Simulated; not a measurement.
**Nb2Pd: a listed cell, distorted in several ways**

How do energy, forces, pressure and gap of Nb2Pd change under random distortions, further strains and shifts? Each case is one self-consistent run.

Program: an electronic-structure code. Level of theory: DFT PBE, scalar-relativistic, plane waves, PAW. These are calculated values, not measurements.

### 1 The starting structure

It takes space group Fmmm (No. 69, orthorhombic). The conventional cell has a = 3.636 Å, b = 4.291 Å, c = 13.076 Å, α = 90.00°, β = 90.00°, γ = 90.00°. Around Nb (site symmetry mm2) lie 4 Pd at 2.79 to 3.02 Å and 8 Nb at 2.81 to 3.14 Å. Around Pd (site symmetry mmm) lie 8 Nb at 2.79 to 3.02 Å and 4 Pd at 2.81 Å.

Coordinates:

```
Nb Pd
1.0
     0.00000    2.14539    6.53792
     1.81814    0.00000    6.53792
     1.81814    2.14539    0.00000
Nb Pd
2 1
Cartesian
  1.8181 2.1454 4.4154
  1.8181 2.1454 8.6605
  0.0000 0.0000 0.0000
```

The structure comes from the Materials Project (structure only).

### 2 Random moves and strain, cell strained

What differs from the listed cell: strain xx, yy, zz, yz, xz, xy = +0.1, +1.3, +1.9, +0.8, +0.7, -0.6 %; atoms moved by 0.03 Å root mean square, at most 0.04 Å.

The input, input.yaml:

```yaml
crystal:
  lattice:
    - [0.0350609191, 2.2282451373, 6.6772425286]
    - [1.866562561, 0.0450855353, 6.6721980798]
    - [1.8072158665, 2.1625782505, 0.031298399]
  atoms:
    - { symbol: Nb, position: [0.3482758341, 0.3308137846, 0.650903801] }
    - { symbol: Nb, position: [0.660067866, 0.6628400915, 0.3425610309] }
    - { symbol: Pd, position: [-0.0083464501, 0.0063488739, 0.0065379182] }
basis:
  ecutwfc: 420
kpoints:
  mp_grid: { grid: [14, 14, 14] }
hamiltonian:
  xc: pbe
scf:
  occupations: { method: gaussian, width: 0.1 }
output:
  forces: true
  stress: true
  eigenvalues: true
  populations: true
```

Run with:

```bash
> dft run input.yaml --threads 1 --pin off --max-ram 1331MiB --backend cpu --events-out ev --progress --plain --runs-dir out
```

The log of the run (excerpt; [...] marks lines left out):

```text
Warning: RAYON_NUM_THREADS=1 ignored (pool sized by the plan → 1); use --threads N
[...]
Pseudopotentials: kind: paw
Pseudopotential: Nb, paw, valence charge 13, recommended cutoff 420 eV (normal), Nb.paw
Pseudopotential: Pd, paw, valence charge 18, recommended cutoff 420 eV (normal), Pd.paw
Functional definition: PBE
[...]
Crystal: 3 atoms, lattice volume = 52.642 Å³
Basis set: ecut = 420 eV, 1035 PW (Γ), FFT grids on a1−a2, a1−a3, a3, exchange–correlation on 40×96×40 points (8 copies of the dense FFT grid, shifted against one another)
Bands: 27, of which v1, the nominal top of the filled ones, is band 22 counted from 1 (21 counted from 0)
Symmetry: 1 space group operations
Space group: P1 (ITA 1), of the structure as read, at distance tolerance 3.7e-5 Å
k-points: 1376 of 2744 (time reversal used)
[...]
SCF iter   1: F=—  HF=-16078.090313 eV  |F-HF|=—  |Δ(HF+E_count)|=         —  Δρ=8.14e-3  dr2=1.01e-1  ethr=1.77e-3  ⟨swp⟩=5.0  Hψ=135892  notcnv=0
[...]
the mixing steps aren't corrected for partly filled atomic shells, since the memory limit or a GPU had no room for it. The iterations and, of several solutions, the one reached can differ
[...]
SCF iter   8: F=-16078.079834 eV  HF=-16078.079834 eV  |F-HF|=4.53e-9  |Δ(HF+E_count)|=  8.15e-10  Δρ=3.91e-6  dr2=8.93e-9  ethr=2.27e-10  ⟨swp⟩=5.4  Hψ=119848  notcnv=0
[...]
SCF converged after 8 iterations
Free energy (F): -16078.079834 eV
[...]
E sigma→0 (E₀):  -16078.073890 eV
Entropy (-TS):   -0.011889 eV (-3.963 meV/atom)
Fermi energy:    17.898682 eV
[...]
--- Forces (eV/Å), atoms counted from 1 ---
  atom   1  Nb     0.23370634    -0.00465879    -0.50109139
  atom   2  Nb    -0.08192324    -0.00199412     0.34454767
  atom   3  Pd    -0.15178088     0.00665299     0.15654617
[...]
--- Stress (GPa, compression-positive) ---
       -4.478093       0.949207      -1.421373
        0.949207      -5.123779      -0.909461
       -1.421373      -0.909461      -6.266242
  P = ⅓ Tr σ = -5.2894 GPa (-52.894 kbar)
--- Band table (eV; the first three rows and the last of 1376) ---
[...]
--- Löwdin populations: 3 sites ---
  site symbol       q [e]
     0     Nb     13.2156
     1     Nb     13.2114
     2     Pd     17.2124
  spilling = 0.008194 (of n_electrons = 44.000000)
```

Run time: 1.7 min. Hardware: 1 thread of an x86-64 CPU, shared host; peak memory 1.4 GiB.

By site:

```tsv
atom	Löwdin electrons
Nb1	13.22
Nb2	13.21
Pd3	17.21
```

The Löwdin counts miss 0.36 of the 44 electrons, which the atomic orbitals do not span, so they are no charges.

Sizes of the forces (eV/Å): Nb1 0.55, Nb2 0.35, Pd3 0.22.

### 3 A change within a subgroup

The change: strain xx, yy, zz, yz, xz, xy = +3.3, +5.0, +3.8, +0.0, +0.0, +0.0 %; atoms moved by 0.15 Å root mean square, at most 0.19 Å.

The input, input.yaml:

```yaml
crystal:
  lattice:
    - [0.0, 2.2536856367, 6.7845992337]
    - [1.8785574121, 0.0, 6.7845992337]
    - [1.8785574121, 2.2536856367, 0.0]
  atoms:
    - { symbol: Nb, position: [0.3386506155, 0.3386506155, 0.6613493845] }
    - { symbol: Nb, position: [0.6478137924, 0.6478137924, 0.3521862076] }
    - { symbol: Pd, position: [0.0135355921, 0.0135355921, -0.0135355921] }
basis:
  ecutwfc: 420
kpoints:
  mp_grid: { grid: [16, 16, 16] }
hamiltonian:
  xc: pbe
scf:
  occupations: { method: gaussian, width: 0.1 }
output:
  forces: true
  stress: true
  eigenvalues: true
  populations: true
```

Run with:

```bash
> dft run input.yaml --threads 1 --pin off --max-ram 1331MiB --backend cpu --events-out ev --progress --plain --runs-dir out
```

The log of the run (excerpt; [...] marks lines left out):

```text
Warning: RAYON_NUM_THREADS=1 ignored (pool sized by the plan → 1); use --threads N
[...]
[... 4 set-up lines as earlier in the session ...]
[...]
Crystal: 3 atoms, lattice volume = 57.448 Å³
Basis set: ecut = 420 eV, 1115 PW (Γ), FFT grids on a1−a2, a2, a3, exchange–correlation on 40×96×40 points (8 copies of the dense FFT grid, shifted against one another)
Bands: 27, of which v1, the nominal top of the filled ones, is band 22 counted from 1 (21 counted from 0)
Symmetry: 4 space group operations
Space group: Fmm2 (ITA 42), of the structure as read, at distance tolerance 3.9e-5 Å
k-points: 621 of 4096 (time reversal used)
[...]
SCF iter   7: F=-16077.383654 eV  HF=-16077.383654 eV  |F-HF|=9.21e-9  |Δ(HF+E_count)|=   2.00e-8  Δρ=3.56e-6  dr2=1.22e-8  ethr=2.27e-10  ⟨swp⟩=5.4  Hψ=56835  notcnv=0
[...]
SCF converged after 7 iterations
Free energy (F): -16077.383654 eV
[...]
E sigma→0 (E₀):  -16077.375825 eV
Entropy (-TS):   -0.015659 eV (-5.220 meV/atom)
Fermi energy:    16.174217 eV
[...]
--- Forces (eV/Å), atoms counted from 1 ---
  atom   1  Nb     0.00000000     0.00000000    -0.51975017
  atom   2  Nb     0.00000000     0.00000000     2.31545272
  atom   3  Pd     0.00000000     0.00000000    -1.79567936
[...]
--- Stress (GPa, compression-positive) ---
      -10.743473       0.000000       0.000000
        0.000000     -16.113821       0.000000
        0.000000       0.000000     -11.518119
  P = ⅓ Tr σ = -12.7918 GPa (-127.918 kbar)
--- Band table (eV; the first three rows and the last of 621) ---
[... band rows left out ...]
[...]
--- Löwdin populations: 3 sites ---
  site symbol       q [e]
     0     Nb     13.1781
     1     Nb     13.2495
     2     Pd     17.1778
  spilling = 0.008969 (of n_electrons = 44.000000)
```

Run time: 50 s. Hardware: 1 thread of an x86-64 CPU, shared host; peak memory 1.1 GiB.

By site:

```tsv
atom	Löwdin electrons
Nb1	13.18
Nb2	13.25
Pd3	17.18
```

The Löwdin counts miss 0.39 of the 44 electrons, which the atomic orbitals do not span, so they are no charges.

### 4 Results

```
step                                    case  energy (meV/atom)  pressure (GPa)  largest force (eV/Å)  gap on the mesh (eV)
   2  random moves and strain, cell strained               +0.0            -5.3                  0.55                  0.00
   3              a change within a subgroup            +232.7*           -12.8                  2.32                  0.00
```

Energies are counted from step 2, with the smearing taken to zero; a star marks another k mesh, which can shift energies by itself, so starred rows don't rank against the others. A gap of 0.00 means none on the mesh at this level.

Among the distorted cells of the listed formula and level the largest force, 2.32 eV/Å, acts on Nb2 in step 3. The distorted cells of the listed formula and level show no gap on the mesh.
